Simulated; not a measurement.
# C2H7AlSi: a spread of methods and bases

Aim: run C2H7AlSi under a spread of inputs, and see what each costs and gives.

Program: an electronic-structure code, Gaussian basis. Level of theory: the settings change from run to run. These are calculated values, not measurements.

### 1 The relaxed structure

The structure was relaxed beforehand with PBE0-D4 in a triple-zeta def2 set.

SMILES `[AlH2][CH]1C[SiH2]1`, 11 atoms, charge 0, spin multiplicity 1.

Atoms are counted from 1 here; the program's logs count them from 0.

Bond lengths: Al1–C2 1.911 Å, Al1–H5 1.590 Å, Al1–H6 1.587 Å, C2–C3 1.532 Å, C2–Si4 1.890 Å, C2–H7 1.090 Å, C3–Si4 1.840 Å, C3–H8 1.086 Å, C3–H9 1.086 Å, Si4–H10 1.476 Å, Si4–H11 1.480 Å. Angles: C2–Al1–H5 119.3°, C2–Al1–H6 118.7°, H5–Al1–H6 121.8°, Al1–C2–C3 127.7°, Al1–C2–Si4 106.2°, Al1–C2–H7 116.4°, C3–C2–Si4 64.1°, C3–C2–H7 114.8°, Si4–C2–H7 110.4°, C2–C3–Si4 67.5°, C2–C3–H8 116.8°, C2–C3–H9 116.2°, Si4–C3–H8 118.4°, Si4–C3–H9 118.0°, H8–C3–H9 112.9°, C2–Si4–C3 48.5°, C2–Si4–H10 119.0°, C2–Si4–H11 118.6° and more.

### 2 PBE0-DH/6-31++G**

Set apart from the defaults: unrestricted orbitals.

The input, in.yaml:

```yaml
crystal:
  periodic: [false, false, false]
  atoms:
    - {symbol: Al, position_ang: [-1.266778, 1.389362, -0.085768]}
    - {symbol: C, position_ang: [0.109015, 0.298739, 0.669596]}
    - {symbol: C, position_ang: [0.178899, -1.231314, 0.703421]}
    - {symbol: Si, position_ang: [0.990260, -0.520998, -0.787329]}
    - {symbol: H, position_ang: [-2.474503, 0.697722, -0.853702]}
    - {symbol: H, position_ang: [-1.106756, 2.967054, -0.025752]}
    - {symbol: H, position_ang: [0.828286, 0.802703, 1.314556]}
    - {symbol: H, position_ang: [-0.757074, -1.767259, 0.576882]}
    - {symbol: H, position_ang: [0.812811, -1.664789, 1.470866]}
    - {symbol: H, position_ang: [2.461370, -0.434410, -0.873541]}
    - {symbol: H, position_ang: [0.289871, -0.593712, -2.088627]}
basis:
  gaussian: {orbitals: "6-31++G**"}
magnetization: {spin_polarized: true, initial_magnetization: 0}
hamiltonian: {xc: {name: PBE0-DH}}
output: {forces: true}
```

Command:

```bash
$ dft run in.yaml --threads 2 --pin off --events-out ev --progress --plain --max-ram 4352MiB
```

Output, cut to the lines that bear on the results:

```text
Functional definition: PBE0-DH
  name "PBE0-DH"
  cite "Brémond & Adamo, J. Chem. Phys. 135, 024106 (2011) doi:10.1063/1.3604569"
  cite "Perdew, Burke & Ernzerhof, Phys. Rev. Lett. 77, 3865 (1996) doi:10.1103/PhysRevLett.77.3865"
[...]
1108 factors; integrals over basis functions are off by at most 1.8e-3 eV
[...]
mean field -16648.10013800 eV, -611.8063955841 hartree, gradient 8.1e-6 eV, S^2 0.000000; 0 other end points of the search recorded, 0 dependent functions left out
12 core orbitals not correlated: weight in the atoms' cores, before any rotation towards them, 1.000 or more for the frozen orbitals, at most 0.000 for the correlated occupied ones
reference -16648.10018509 eV, -611.8063973145 hartree; 11, 11 occupied and 103, 103 virtual orbitals, 1108 factors
second order -15.22437139 eV of doubles, -0.00000000 eV of singles
[...]
Total energy: -16650.00323152 eV, -611.8763329807 hartree
Atom 0 at    -1.266778     1.389362    -0.085768 Å, force    -0.095067     0.034474     0.003785 eV/Å
Atom 1 at     0.109015     0.298739     0.669596 Å, force     0.096988    -0.013475     0.068947 eV/Å
Atom 2 at     0.178899    -1.231314     0.703421 Å, force    -0.058977    -0.037973     0.085783 eV/Å
Atom 3 at     0.990260    -0.520998    -0.787329 Å, force     0.133562    -0.003972    -0.245159 eV/Å
Atom 4 at    -2.474503     0.697722    -0.853702 Å, force     0.019149     0.018050     0.001432 eV/Å
Atom 5 at    -1.106756     2.967054    -0.025752 Å, force    -0.001146    -0.019459    -0.007135 eV/Å
Atom 6 at     0.828286     0.802703     1.314556 Å, force    -0.048281    -0.016295     0.007828 eV/Å
Atom 7 at    -0.757074    -1.767259     0.576882 Å, force     0.033412     0.027778     0.015655 eV/Å
Atom 8 at     0.812811    -1.664789     1.470866 Å, force    -0.035231     0.020587    -0.017193 eV/Å
Atom 9 at     2.461370    -0.434410    -0.873541 Å, force    -0.087278    -0.007921     0.007173 eV/Å
Atom 10 at     0.289871    -0.593712    -2.088627 Å, force     0.042869    -0.001794     0.078885 eV/Å
Dipole moment:     0.203343    -0.150668     0.075969 e Å
```

It took 15 s on 2 threads of Arm Neoverse V1, shared host; peak memory 0.78 GiB.

Largest force 0.279 eV/Å, dipole 1.27 D, ⟨S²⟩ 0.000.

### 3 BLYP/6-31++G**

Options: charge -1, multiplicity 2, high accuracy, the search for lower states set to full.

Changes to in.yaml since step 2:

```diff
@@ -16,4 +16,7 @@
   gaussian: {orbitals: "6-31++G**"}
-magnetization: {spin_polarized: true, initial_magnetization: 0}
-hamiltonian: {xc: {name: PBE0-DH}}
+total_charge: -1
+magnetization: {spin_polarized: true, initial_magnetization: 1}
+hamiltonian: {xc: {name: BLYP}}
+accuracy: high
+scf: {lower_state_search: full}
 output: {forces: true}
```

Launched as before.

Output, cut to the lines that bear on the results:

```text
Functional definition: BLYP
  name "BLYP"
  cite "Becke, Phys. Rev. A 38, 3098 (1988) doi:10.1103/PhysRevA.38.3098"
  cite "Lee, Yang & Parr, Phys. Rev. B 37, 785 (1988) doi:10.1103/PhysRevB.37.785"
[...]
2693 factors; integrals over basis functions are off by at most 3.9e-9 eV
[...]
mean field -16658.60273225 eV, -612.1923588036 hartree, gradient 4.5e-8 eV, S^2 0.751626; 14 other end points of the search recorded, 0 dependent functions left out
[...]
reference -16658.60278299 eV, -612.1923606685 hartree; 24, 23 occupied and 102, 103 virtual orbitals, 2693 factors
Total energy: -16658.60278299 eV, -612.1923606685 hartree
Atom 0 at    -1.266778     1.389362    -0.085768 Å, force    -1.167500     0.539733     0.344413 eV/Å
Atom 1 at     0.109015     0.298739     0.669596 Å, force     0.376664    -0.001045    -0.103110 eV/Å
Atom 2 at     0.178899    -1.231314     0.703421 Å, force    -0.204662    -0.355825     0.447072 eV/Å
Atom 3 at     0.990260    -0.520998    -0.787329 Å, force     0.450185     0.155140    -0.716793 eV/Å
Atom 4 at    -2.474503     0.697722    -0.853702 Å, force    -0.136921    -0.136987    -0.246162 eV/Å
Atom 5 at    -1.106756     2.967054    -0.025752 Å, force     0.142723     0.302807    -0.091145 eV/Å
Atom 6 at     0.828286     0.802703     1.314556 Å, force     0.173147     0.146638     0.268428 eV/Å
Atom 7 at    -0.757074    -1.767259     0.576882 Å, force    -0.378506    -0.214098     0.049033 eV/Å
Atom 8 at     0.812811    -1.664789     1.470866 Å, force     0.197951    -0.246571     0.302074 eV/Å
Atom 9 at     2.461370    -0.434410    -0.873541 Å, force     0.555409    -0.165845    -0.087348 eV/Å
Atom 10 at     0.289871    -0.593712    -2.088627 Å, force    -0.008490    -0.023947    -0.166462 eV/Å
Dipole moment:     0.759636    -0.766302     0.195923 e Å
```

It took 61 s on 2 threads of Arm Neoverse V1, shared host; peak memory 0.58 GiB.

Largest force 1.332 eV/Å, ⟨S²⟩ 0.752.

### 4 PBE-QIDH/6-31G*

Set apart from the defaults: coordinates scaled by 0.92, a grid of angular degree 23, finite nuclei, high accuracy.

The input, in.yaml:

```yaml
crystal:
  periodic: [false, false, false]
  atoms:
    - {symbol: Al, position_ang: [-1.165436, 1.278213, -0.078907]}
    - {symbol: C, position_ang: [0.100294, 0.274840, 0.616028]}
    - {symbol: C, position_ang: [0.164587, -1.132809, 0.647147]}
    - {symbol: Si, position_ang: [0.911039, -0.479318, -0.724342]}
    - {symbol: H, position_ang: [-2.276543, 0.641905, -0.785406]}
    - {symbol: H, position_ang: [-1.018216, 2.729690, -0.023692]}
    - {symbol: H, position_ang: [0.762023, 0.738487, 1.209391]}
    - {symbol: H, position_ang: [-0.696508, -1.625879, 0.530731]}
    - {symbol: H, position_ang: [0.747786, -1.531606, 1.353197]}
    - {symbol: H, position_ang: [2.264461, -0.399657, -0.803658]}
    - {symbol: H, position_ang: [0.266681, -0.546215, -1.921537]}
basis:
  gaussian: {orbitals: "6-31G*", final_grid: {core_spheres: 8, valence_spheres: 7, degree: 23}, nuclear_model: gaussian}
hamiltonian: {xc: {name: PBE-QIDH}}
accuracy: high
```

Launched as before.

Output, cut to the lines that bear on the results:

```text
Functional definition: PBE-QIDH
  name "PBE-QIDH"
  cite "Brémond, Sancho-García, Pérez-Jiménez & Adamo, J. Chem. Phys. 141, 031101 (2014) doi:10.1063/1.4890314"
  cite "Perdew, Burke & Ernzerhof, Phys. Rev. Lett. 77, 3865 (1996) doi:10.1103/PhysRevLett.77.3865"
[...]
1943 factors; integrals over basis functions are off by at most 4.0e-9 eV
[...]
mean field -16638.38717172 eV, -611.4494506567 hartree, gradient 1.7e-8 eV, S^2 0.000000; 0 other end points of the search recorded, 0 dependent functions left out
12 core orbitals not correlated: weight in the atoms' cores, before any rotation towards them, 1.000 or more for the frozen orbitals, at most 0.000 for the correlated occupied ones
reference -16638.38717320 eV, -611.4494507113 hartree; 11, 11 occupied and 59, 59 virtual orbitals, 1943 factors
second order -12.21582013 eV of doubles, -0.00000000 eV of singles
Total energy: -16642.45911325 eV, -611.5990917478 hartree
```

Run time: 2.6 s. Hardware: 2 threads of Arm Neoverse V1, shared host.

### 5 CAM-B3LYP/6-31++G**

This run has charge -1, multiplicity 2, restricted open-shell orbitals.

The input, in.yaml:

```yaml
crystal:
  periodic: [false, false, false]
  atoms:
    - {symbol: Al, position_ang: [-1.266778, 1.389362, -0.085768]}
    - {symbol: C, position_ang: [0.109015, 0.298739, 0.669596]}
    - {symbol: C, position_ang: [0.178899, -1.231314, 0.703421]}
    - {symbol: Si, position_ang: [0.990260, -0.520998, -0.787329]}
    - {symbol: H, position_ang: [-2.474503, 0.697722, -0.853702]}
    - {symbol: H, position_ang: [-1.106756, 2.967054, -0.025752]}
    - {symbol: H, position_ang: [0.828286, 0.802703, 1.314556]}
    - {symbol: H, position_ang: [-0.757074, -1.767259, 0.576882]}
    - {symbol: H, position_ang: [0.812811, -1.664789, 1.470866]}
    - {symbol: H, position_ang: [2.461370, -0.434410, -0.873541]}
    - {symbol: H, position_ang: [0.289871, -0.593712, -2.088627]}
basis:
  gaussian: {orbitals: "6-31++G**"}
total_charge: -1
magnetization: {spin_polarized: false, initial_magnetization: 1}
hamiltonian: {xc: {name: CAM-B3LYP}}
```

The command is unchanged.

Output, cut to the lines that bear on the results:

```text
Functional definition: CAM-B3LYP
  name "CAM-B3LYP"
  cite "Yanai, Tew & Handy, Chem. Phys. Lett. 393, 51 (2004) doi:10.1016/j.cplett.2004.06.011"
  cite "Iikura, Tsuneda, Yanai & Hirao, J. Chem. Phys. 115, 3540 (2001) doi:10.1063/1.1383587"
  cite "Becke, Phys. Rev. A 38, 3098 (1988) doi:10.1103/PhysRevA.38.3098"
  cite "Lee, Yang & Parr, Phys. Rev. B 37, 785 (1988) doi:10.1103/PhysRevB.37.785"
  cite "Vosko, Wilk & Nusair, Can. J. Phys. 58, 1200 (1980) doi:10.1139/p80-159"
[...]
  # Exact exchange under (alpha + beta erf(omega r))/r, Becke's under what is left of 1/r.
[...]
1292 factors; their error is unknown
395 factors; integrals over basis functions are off by at most 3.3e-5 eV
[...]
mean field -16658.93399558 eV, -612.2045325065 hartree, gradient 5.1e-6 eV, S^2 0.750000; 6 other end points of the search recorded, 0 dependent functions left out
reference -16658.93413544 eV, -612.2045376463 hartree; 24, 23 occupied and 102, 103 virtual orbitals, 1292 factors
Total energy: -16658.93413544 eV, -612.2045376463 hartree
```

It took 11 s on 2 threads of Arm Neoverse V1, shared host; peak memory 0.47 GiB.

### 6 revPBE0/aug-cc-pVTZ

Changes to in.yaml since step 5:

```diff
@@ -15,5 +15,3 @@
 basis:
-  gaussian: {orbitals: "6-31++G**"}
-total_charge: -1
-magnetization: {spin_polarized: false, initial_magnetization: 1}
-hamiltonian: {xc: {name: CAM-B3LYP}}
+  gaussian: {orbitals: aug-cc-pVTZ}
+hamiltonian: {xc: {name: revPBE0}}
```

The command is unchanged.

Output, cut to the lines that bear on the results:

```text
Functional definition: revPBE0
  name "revPBE0"
  cite "Zhang & Yang, Phys. Rev. Lett. 80, 890 (1998) doi:10.1103/PhysRevLett.80.890"
  cite "Adamo & Barone, J. Chem. Phys. 110, 6158 (1999) doi:10.1063/1.478522"
  cite "Perdew, Burke & Ernzerhof, Phys. Rev. Lett. 77, 3865 (1996) doi:10.1103/PhysRevLett.77.3865"
[...]
1551 factors; their error is unknown
[...]
mean field -16658.90659165 eV, -612.2035254307 hartree, gradient 1.3e-5 eV, S^2 0.000000; 0 other end points of the search recorded, 0 dependent functions left out
reference -16658.90666160 eV, -612.2035280013 hartree; 23, 23 occupied and 330, 330 virtual orbitals, 1551 factors
Total energy: -16658.90666160 eV, -612.2035280013 hartree
```

It took 10 s on 2 threads of Arm Neoverse V1, shared host; peak memory 0.88 GiB.

(Part 1 of 2 ends here.)
